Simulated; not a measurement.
# Si: a jump of Fe, part 3 of 4

How high is the barrier in Si when interstitial Fe hops to an equivalent place? Supercell of 16 sites with charge +1; relaxed ends, then a climbing-image band.

DFT PBEsol, scalar-relativistic, plane waves, PAW. The steps go on from the part before.

### Step 7. The output, continued: Fe interstitial, charge +1, atoms relaxed

Output, continued:

```text
SCF iter   3: F=—  HF=-14398.366473 eV  |F-HF|=—  |Δ(HF+E_count)|=   1.16e-3  Δρ=1.85e-4 (↑1.85e-4 ↓1.03e-4)  dr2=1.46e-4  dr2_m=2.04e-5  M=2.924 μB ∫|m|=3.191 μB  β_m=0.61  ethr=2.45e-6  ⟨swp⟩=2.0  Hψ=2864  notcnv=0  defer=375
SCF iter   4: F=—  HF=-14398.366448 eV  |F-HF|=—  |Δ(HF+E_count)|=   2.56e-5  Δρ=7.18e-5 (↑5.25e-5 ↓7.18e-5)  dr2=3.82e-5  dr2_m=3.74e-6  M=2.923 μB ∫|m|=3.191 μB  β_m=0.71  ethr=1.85e-7  ⟨swp⟩=2.0  Hψ=2800  notcnv=0  defer=375
SCF iter   5: F=—  HF=-14398.366446 eV  |F-HF|=—  |Δ(HF+E_count)|=   1.15e-6  Δρ=2.23e-5 (↑1.72e-5 ↓2.23e-5)  dr2=6.31e-6  dr2_m=3.90e-7  M=2.923 μB ∫|m|=3.191 μB  β_m=0.85  ethr=4.83e-8  ⟨swp⟩=2.0  Hψ=1924  notcnv=0  defer=375
SCF iter   6: F=—  HF=-14398.366446 eV  |F-HF|=—  |Δ(HF+E_count)|=   7.04e-8  Δρ=6.67e-6 (↑5.29e-6 ↓6.67e-6)  dr2=7.27e-7  dr2_m=9.60e-9  M=2.923 μB ∫|m|=3.192 μB  β_m=0.91  ethr=7.99e-9  ⟨swp⟩=2.5  Hψ=2510  notcnv=0  defer=375
SCF iter   7: F=—  HF=-14398.366446 eV  |F-HF|=—  |Δ(HF+E_count)|=   9.34e-8  Δρ=2.60e-6 (↑8.76e-7 ↓2.60e-6)  dr2=5.71e-8  dr2_m=6.30e-9  M=2.923 μB ∫|m|=3.192 μB  β_m=0.96  ethr=9.20e-10  ⟨swp⟩=2.5  Hψ=2505  notcnv=0  defer=375
SCF iter   8: F=-14398.366446 eV  HF=-14398.366446 eV  |F-HF|=3.75e-8  |Δ(HF+E_count)|=   1.46e-8  Δρ=2.11e-6 (↑1.57e-6 ↓2.11e-6)  dr2=3.98e-8  dr2_m=3.17e-10  M=2.923 μB ∫|m|=3.192 μB  ethr=7.22e-11  ⟨swp⟩=12.8  Hψ=12350  notcnv=0
SCF 5 converged in 8 iterations: F = -14398.366446 eV  dr2 = 3.98e-8
relax step   5: F+E_penalty+E_count = -14398.36644644 eV  Δ(F+E_penalty+E_count) = -2.613e-3 eV  max|allowed force component| = 1.440e-2 eV/Å  Δτ_max = 0.0289 Å  (8 SCF iters, dr2 threshold 6.23e-7 eV, accepted)
iter 1 solved again at ethr=4.73e-12 eV; its pass at ethr=3.10e-3 eV (dr2=3.74e-9 eV) is discarded
SCF iter   1: F=—  HF=-14398.366446 eV  |F-HF|=—  |Δ(HF+E_count)|=         —  Δρ=1.04e-6 (↑1.04e-6 ↓4.99e-7)  dr2=3.76e-9  dr2_m=7.30e-10  M=2.923 μB ∫|m|=3.192 μB  β_m=0.65  ethr=4.73e-12  ⟨swp⟩=1.0  Hψ=4032  notcnv=0
preconditioner: auto → Kerker (q_TF=auto, 2.087 Å⁻¹)  [metal: Δε(μ)=0.014 eV  Ē_g=7.634 eV  σ=0.020 eV  W_gap=0.36  n_scr=58 (ndim 8)  ℏωp=17.5 eV  f_vac=0.000  D(μ)=5.59/eV (n_scr^D=26)]
spin=Collinear: Kerker preconditioning applied to the charge; magnetization (m = ρ↑ − ρ↓) channel mixes plain (no charge-response kernel on spin).
SCF iter   2: F=-14398.366446 eV  HF=-14398.366446 eV  |F-HF|=7.42e-10  |Δ(HF+E_count)|=  4.38e-10  Δρ=4.58e-7 (↑1.35e-7 ↓4.58e-7)  dr2=1.17e-9  dr2_m=1.65e-10  M=2.923 μB ∫|m|=3.192 μB  ethr=4.73e-12  ⟨swp⟩=5.0  Hψ=8028  notcnv=0
SCF 6 converged in 2 iterations: F = -14398.366446 eV  dr2 = 1.17e-9
relax step   6: F+E_penalty+E_count = -14398.36644648 eV  Δ(F+E_penalty+E_count) = -3.378e-8 eV  max|allowed force component| = 1.439e-2 eV/Å  Δτ_max = 0.0000 Å  (2 SCF iters, accepted)
SCF iter   1: F=—  HF=-14398.366373 eV  |F-HF|=—  |Δ(HF+E_count)|=         —  Δρ=5.94e-4 (↑4.36e-4 ↓5.94e-4)  dr2=3.45e-4  dr2_m=7.10e-4  M=2.922 μB ∫|m|=3.191 μB  β_m=0.65  ethr=4.12e-6  ⟨swp⟩=2.9  Hψ=3476  notcnv=0  defer=375
preconditioner: auto → Kerker (q_TF=auto, 2.087 Å⁻¹)  [metal: Δε(μ)=0.014 eV  Ē_g=7.634 eV  σ=0.020 eV  W_gap=0.36  n_scr=58 (ndim 8)  ℏωp=17.5 eV  f_vac=0.000  D(μ)=5.78/eV (n_scr^D=26)]
spin=Collinear: Kerker preconditioning applied to the charge; magnetization (m = ρ↑ − ρ↓) channel mixes plain (no charge-response kernel on spin).
SCF iter   2: F=—  HF=-14398.366566 eV  |F-HF|=—  |Δ(HF+E_count)|=   1.92e-4  Δρ=2.10e-4 (↑1.62e-4 ↓2.10e-4)  dr2=6.05e-5  dr2_m=8.92e-5  M=2.922 μB ∫|m|=3.191 μB  β_m=0.65  ethr=4.37e-7  ⟨swp⟩=2.0  Hψ=2588  notcnv=0  defer=375
SCF iter   3: F=—  HF=-14398.366602 eV  |F-HF|=—  |Δ(HF+E_count)|=   3.59e-5  Δρ=1.83e-5 (↑1.59e-5 ↓1.83e-5)  dr2=2.38e-6  dr2_m=3.05e-7  M=2.922 μB ∫|m|=3.191 μB  β_m=0.78  ethr=7.65e-8  ⟨swp⟩=2.0  Hψ=2758  notcnv=0  defer=375
SCF iter   4: F=—  HF=-14398.366602 eV  |F-HF|=—  |Δ(HF+E_count)|=   2.29e-7  Δρ=2.17e-5 (↑2.17e-5 ↓1.00e-5)  dr2=2.07e-6  dr2_m=1.57e-7  M=2.922 μB ∫|m|=3.191 μB  β_m=0.63  ethr=3.01e-9  ⟨swp⟩=2.0  Hψ=2758  notcnv=0  defer=375
SCF iter   5: F=—  HF=-14398.366602 eV  |F-HF|=—  |Δ(HF+E_count)|=   3.78e-7  Δρ=2.54e-6 (↑1.81e-6 ↓2.54e-6)  dr2=1.18e-7  dr2_m=4.18e-9  M=2.922 μB ∫|m|=3.191 μB  β_m=0.82  ethr=2.63e-9  ⟨swp⟩=2.0  Hψ=2756  notcnv=0  defer=375
SCF iter   6: F=—  HF=-14398.366602 eV  |F-HF|=—  |Δ(HF+E_count)|=   5.76e-9  Δρ=1.23e-6 (↑1.10e-6 ↓1.23e-6)  dr2=1.84e-8  dr2_m=2.21e-9  M=2.922 μB ∫|m|=3.191 μB  β_m=0.91  ethr=1.49e-10  ⟨swp⟩=2.4  Hψ=2325  notcnv=0  defer=375
SCF iter   7: F=-14398.366602 eV  HF=-14398.366602 eV  |F-HF|=6.55e-8  |Δ(HF+E_count)|=   3.78e-9  Δρ=2.81e-6 (↑1.51e-6 ↓2.81e-6)  dr2=6.81e-8  dr2_m=1.38e-9  M=2.922 μB ∫|m|=3.191 μB  ethr=2.33e-11  ⟨swp⟩=10.7  Hψ=11009  notcnv=0
SCF 7 converged in 7 iterations: F = -14398.366602 eV  dr2 = 6.81e-8
relax step   7: F+E_penalty+E_count = -14398.36660160 eV  Δ(F+E_penalty+E_count) = -1.551e-4 eV  max|allowed force component| = 8.792e-3 eV/Å  Δτ_max = 0.0053 Å  (7 SCF iters, accepted)
SCF converged after 7 iterations
Magnetization: 2.9217 μB (40.9609 up, 38.0391 down)
Absolute magnetization: 3.1933 μB (∫|ρ↑−ρ↓|, with the PAW one-centre terms)
Spin contamination: 0.0884 ħ² per cell (⟨S²⟩ above its minimum at these occupations)
Per-site moments (μB) at R_I (Å): [(0.0379994194064332, 0.9648739633368135), (0.03759096177776471, 0.9641933739873334), (0.03854598255883582, 0.964737438794746), (0.014757276000444752, 0.9605681972268508), (0.0316475046383834, 0.9605461398643894), (0.012527972603103663, 0.9607569594526985), (0.01320993074341149, 0.9607604597245464), (0.012701046146594137, 0.960818643637687), (0.027415413325156162, 0.9671470723549468), (0.032298746512890476, 0.9605461398643894), (0.02777317927767496, 0.9673092691438375), (0.028395827752711232, 0.9675199790500973), (0.014360974593815063, 0.9680601334196547), (0.014754806399599571, 0.9683645009365046), (-0.001081708275710371, 0.9605681972268508), (0.016745490894472265, 0.9688163215951417), (2.0917093906451942, 0.9771443571637582)]
Free energy (F): -14398.366602 eV
Harris-Foulkes:  -14398.366602 eV  (|F-HF|=6.55e-8)
Internal energy: -14398.365437 eV  (E = F + TS)
E sigma→0 (E₀):  -14398.366019 eV
Entropy (-TS):   -0.001165 eV (-0.069 meV/atom)
Fermi energy:    6.928816 eV
--- Per-component energies (eV) ---
  E_band       = -289.291249
  E_kinetic    = 990.079400
  E_local      = -4865.302479  (includes V_loc(G=0)·N_el)
  E_nonlocal   = 635.508135
  E_hartree    = 2090.622322
  E_xc         = -983.700316
  E_vxc        = -890.119449  (∫ρ·V_xc dr)
  E_paw        = -9320.020177  (= ΣΔE_a)
  E_vpaw       = -340.679645  (= ΣTr[D̂ρ^β])
  E_aug_tail   = 0.000932  (compensation charges beyond the density's cutoff)
  E_ewald      = -2946.237426
  E_core_change = 0.684172  (= ΣΔE_core)
  E_smearing   = -0.001165  (= −TS)
  E_closure    = -0.000000  (closes the sum)
  E_deformation_potential = 13.560995  (in the stress; not in F)
  Σ components = -14398.366602   (vs F -14398.366602, Δ=0.00e0)
--- Forces (eV/Å), atoms counted from 1 ---
  atom   1  Si     0.00686041    -0.00098312     0.00707002
  atom   2  Si     0.00482505    -0.00146691    -0.00145371
  atom   3  Si     0.00535878     0.00879216    -0.00122500
  atom   4  Si     0.00191917     0.00101626     0.00099502
  atom   5  Si     0.00737371     0.00411759     0.00539060
  atom   6  Si     0.00213098     0.00123281     0.00032844
  atom   7  Si     0.00121790    -0.00011132    -0.00049236
  atom   8  Si     0.00201242     0.00027918     0.00096776
  atom   9  Si    -0.00533510    -0.00460060    -0.00021882
  atom  10  Si    -0.00244598    -0.00429310    -0.00343768
  atom  11  Si    -0.00562472     0.00011176    -0.00469580
  atom  12  Si    -0.00404430    -0.00045036    -0.00060788
  atom  13  Si    -0.00298981    -0.00284936    -0.00238745
  atom  14  Si    -0.00272725     0.00037210     0.00058622
  atom  15  Si    -0.00124691    -0.00009044    -0.00009177
  atom  16  Si    -0.00290962     0.00038137    -0.00013163
  atom  17  Fe    -0.00438131    -0.00145138    -0.00059020
  max |Σ_I F_I| component: 6.63e-6 eV/Å
--- Band table (eV; the first three rows and the last of 28) ---
  k-point 0 ↑: bands = ["-80.6838", "-46.9785", "-46.9384", "-46.8230", "-5.2584", "-2.8949", "-2.8875", "-2.8727", "-2.8561", "-1.3239", "-1.1111", "-1.1082", "-1.0775", "-1.0703", "-1.0597", "-0.3988", "-0.1969", "-0.1845", "-0.1808", "3.5593", "3.6067", "3.6169", "3.7739", "3.7809", "4.0059", "4.0084", "4.0173", "4.2187", "4.2479", "4.4344", "5.6767", "5.6815", "5.7012", "5.9576", "5.9613", "5.9938", "6.6658", "6.6743", "6.7154", "6.9065", "6.9854", "7.0163", "7.5987", "7.6018", "7.8138", "7.8229", "7.8294", "8.2727", "8.3081", "8.3225", "8.3299", "9.4224", "9.4503", "9.6016", "9.9089", "9.9186", "9.9197", "10.0995", "10.1486"]
  k-point 1 ↑: bands = ["-80.6838", "-46.9785", "-46.9384", "-46.8230", "-4.9052", "-3.8423", "-2.7559", "-2.7475", "-2.7418", "-2.1483", "-2.1168", "-2.1158", "-0.2009", "0.0916", "0.0992", "0.1835", "0.1914", "0.2251", "1.3497", "2.8446", "2.9699", "2.9766", "3.4853", "3.4880", "3.5459", "3.7845", "3.7880", "4.3083", "4.3163", "4.4326", "4.4435", "4.7054", "4.7096", "5.1219", "5.4450", "5.7444", "5.7525", "6.2228", "6.2355", "6.7366", "6.7609", "7.5657", "8.0762", "8.0856", "8.4495", "8.6261", "8.9223", "8.9293", "9.0841", "9.5266", "9.5290", "9.6481", "10.1097", "10.1185", "10.3038", "10.3178", "10.8334", "10.8976", "10.9019"]
  k-point 2 ↑: bands = ["-80.6838", "-46.9785", "-46.9385", "-46.8230", "-4.9038", "-3.8492", "-2.7566", "-2.7545", "-2.7234", "-2.1581", "-2.1131", "-2.1063", "-0.2220", "0.0642", "0.1040", "0.1688", "0.2131", "0.2422", "1.3471", "2.8616", "2.9720", "2.9869", "3.4571", "3.4648", "3.5095", "3.8163", "3.8194", "4.3006", "4.3093", "4.4166", "4.4644", "4.7520", "4.7990", "5.1146", "5.3912", "5.7295", "5.7899", "6.1920", "6.2641", "6.6674", "6.7617", "7.5408", "8.0245", "8.0665", "8.4881", "8.6259", "8.8772", "8.9050", "9.0945", "9.5336", "9.5412", "9.6120", "10.1237", "10.1615", "10.2898", "10.3739", "10.8341", "10.8999", "10.9098"]
  k-point 13 ↓: bands = ["-78.2910", "-44.6101", "-44.5923", "-44.5196", "-4.2933", "-3.9045", "-3.7992", "-2.8652", "-2.8444", "-1.9619", "-1.8534", "-1.8109", "-0.1602", "-0.0458", "0.0527", "1.0115", "1.1613", "2.1434", "2.2882", "2.3550", "2.6896", "2.7521", "2.9696", "3.1696", "3.2071", "3.7912", "4.0719", "4.0978", "4.2103", "4.4356", "4.6298", "4.6728", "4.8650", "4.9001", "4.9954", "5.9670", "6.4597", "6.7074", "6.8846", "7.3735", "7.8556", "8.4508", "8.7750", "9.1475", "9.7519", "9.8353", "9.8898", "10.1301", "10.2350", "10.3918", "10.4377", "10.5143", "10.5274", "10.7683", "10.8395", "10.8983", "11.0889", "11.1131", "11.1679"]
--- Relaxed structure (7 steps of the walk, 7 accepted, 0 SCFs on fresh bases) ---
  F+E_penalty+E_count = -14398.36660160 eV   max|allowed force component| = 8.792e-3 eV/Å
  atoms:
    - { symbol: Si, position: [0.1292585948887237, 0.13002098770423837, 0.12343094253935416] }
    - { symbol: Si, position: [0.1283473647837452, 0.6209168083365709, 0.12193236525383] }
    - { symbol: Si, position: [0.6150991308035701, 0.13022265499551072, 0.12474881015435854] }
    - { symbol: Si, position: [0.6265033947372349, 0.6270158345542811, 0.11974064422145275] }
    - { symbol: Si, position: [0.12249481580553151, 0.1213131265733371, 0.6346588343229758] }
    - { symbol: Si, position: [0.12150563129731456, 0.6278038555550458, 0.6226041342675452] }
    - { symbol: Si, position: [0.62774981128649, 0.12201323604395309, 0.6230449651549529] }
    - { symbol: Si, position: [0.6282118028646096, 0.6273609754264718, 0.6229344376144316] }
    - { symbol: Si, position: [0.2509928697948436, 0.751008080364446, 0.24896952718341234] }
    - { symbol: Si, position: [0.2426881720471843, 0.24885413533844442, 0.2635627224300884] }
    - { symbol: Si, position: [0.7482510072173445, 0.7512608225226283, 0.24924579497627058] }
    - { symbol: Si, position: [0.7490300684557702, 0.2516255787070501, 0.24926614800439223] }
    - { symbol: Si, position: [0.25398249453020594, 0.7441799612988659, 0.747908769419389] }
    - { symbol: Si, position: [0.2534288966396821, 0.2537519505457283, 0.7492902202146088] }
    - { symbol: Si, position: [0.7503087831416857, 0.7508120795892054, 0.7486086103274643] }
    - { symbol: Si, position: [0.7438036110443214, 0.25317575572758055, 0.7502080525870816] }
    - { symbol: Fe, position: [-0.0077723863382558695, -0.0020797014833569497, 0.01547776112839237] }
--- Löwdin populations: 17 sites ---
  site symbol       q [e]    m [muB]
     0     Si      3.9310     0.1062
     1     Si      3.9342     0.1064
     2     Si      3.9297     0.1064
     3     Si      3.9134     0.0211
     4     Si      3.9537     0.0921
     5     Si      3.9079     0.0206
     6     Si      3.9091     0.0222
     7     Si      3.9084     0.0209
     8     Si      3.9367     0.0491
     9     Si      3.8365     0.0435
    10     Si      3.9367     0.0511
    11     Si      3.9383     0.0544
    12     Si      3.9357     0.0103
    13     Si      3.9369     0.0118
    14     Si      3.9214    -0.0055
    15     Si      3.9368     0.0171
    16     Fe     15.4395     2.1762
  spilling = 0.010053 (of n_electrons = 79.000000)
```

It took 1.8 min on 4 threads of AMD EPYC 7B13 (Zen 3), shared host; peak memory 1.1 GiB.

The steps of the relaxation:

| step | energy from step 1 (eV/cell) | largest force component (eV/Å) |
| --- | --- | --- |
| 1 | 0.0000 | 0.6963 |
| 2 | -0.0768 | 0.4495 |
| 3 | -0.1037 | 0.1263 |
| 4 | -0.1087 | 0.0889 |
| 5 | -0.1113 | 0.0144 |
| 6 | -0.1113 | 0.0144 |
| 7 | -0.1115 | 0.0088 |

Step 1 is the start. Step 6 solves the same geometry again.

Largest move: Si10, 0.09 Å.

The cell's moment is 2.92 μB; within the atoms' spheres the largest parts sit on Fe17 (2.09).

For the maps the cell is shifted so that the defect's site lies at its middle.

Density in a lattice plane of the grid's cell (edges 7.68 and 7.68 Å, at 0.511 of the third edge), which holds Fe.

Ten even steps from '0' (0.02 e/Å³) to '9' (30.44 e/Å³):
```
000000000000000000000000
000000000000000000000000
000000000000000000000000
000000000000000000000000
000000000000000000000000
000000000000000000000000
000000000000000000000000
000000000001000000000000
000000000014510000000000
000000000004961000000000
000000000001342000000000
000000000000000000000000
000000000000000000000000
000000000000000000000000
000000000000000000000000
000000000000000000000000
000000000000000000000000
000000000000000000000000
000000000000000000000000
000000000000000000000000
```
Columns run along the first of these edges and rows up along the second, over one cell in 24 and 20 even steps from the bottom left corner. Atoms in the plane (fractional): Fe at (0.51, 0.50).

ELF in the same plane.

Ten even steps from ' ' (0.02) to '@' (0.90):
```
        ..::----::..              ..::--::..    
            ........                ........    
..::::......................::::................
==++++++--::::........::::--==++++==::........::
++**##%%##++==--::::::::--++**##%%##++--::....--
==**%%@@@@%%**==::::::::--++##%%@@@@##++--....::
::++##@@@@@@##++::........--**%%@@@@%%##==..    
  ::++##%%%%%%**--::--==--::--**%%%%%%##++::    
    ::==******++--::==####++::--++**##**==::    
      ..::======--::--##@@%%++::::======--..    
          ..::::::....==**##++::..::::::::..    
            ......::....::==--::....::......    
....::..............::::::::::::::::::..........
--==++++==--::......::::--==++++====--::......::
==**##%%##**++--......::==++######**==--......::
--**%%@@@@@@##++::......--++##%%%%%%**==::......
::==##@@@@@@@@##==..    ..==**%%@@@@%%**--..    
  ::++##@@@@@@##++::      ::==##%%@@%%##==..    
    ::==**##%%##++::        ..==**####**==::    
      ..--++++++==::          ..--==++++--..    
```
Columns run along the first of these edges and rows up along the second, over one cell in 24 and 20 even steps from the bottom left corner. Atoms in the plane (fractional): Fe at (0.51, 0.50).

Both are smooth fields of the valence electrons: close to the nuclei they are not physical.

Spin density (up less down) in a lattice plane of the grid's cell (edges 7.68 and 7.68 Å, at 0.511 of the third edge), which holds Fe.

Ten even steps from ' ' (-0.01 e/Å³) to '@' (4.57 e/Å³):
```
                                                
                                                
                                                
                                                
                                                
                                                
                                                
                                                
                    ..====..                    
                      ==@@**..                  
                      ..--==..                  
                                                
                                                
                                                
                                                
                                                
                                                
                                                
                                                
                                                
```
Columns run along the first of these edges and rows up along the second, over one cell in 24 and 20 even steps from the bottom left corner. Atoms in the plane (fractional): Fe at (0.51, 0.50).

The highest ELF values outside the cores: 0.96 on the Si–Si line, 1.1 Å from Si.

[end of part 3 of 4]
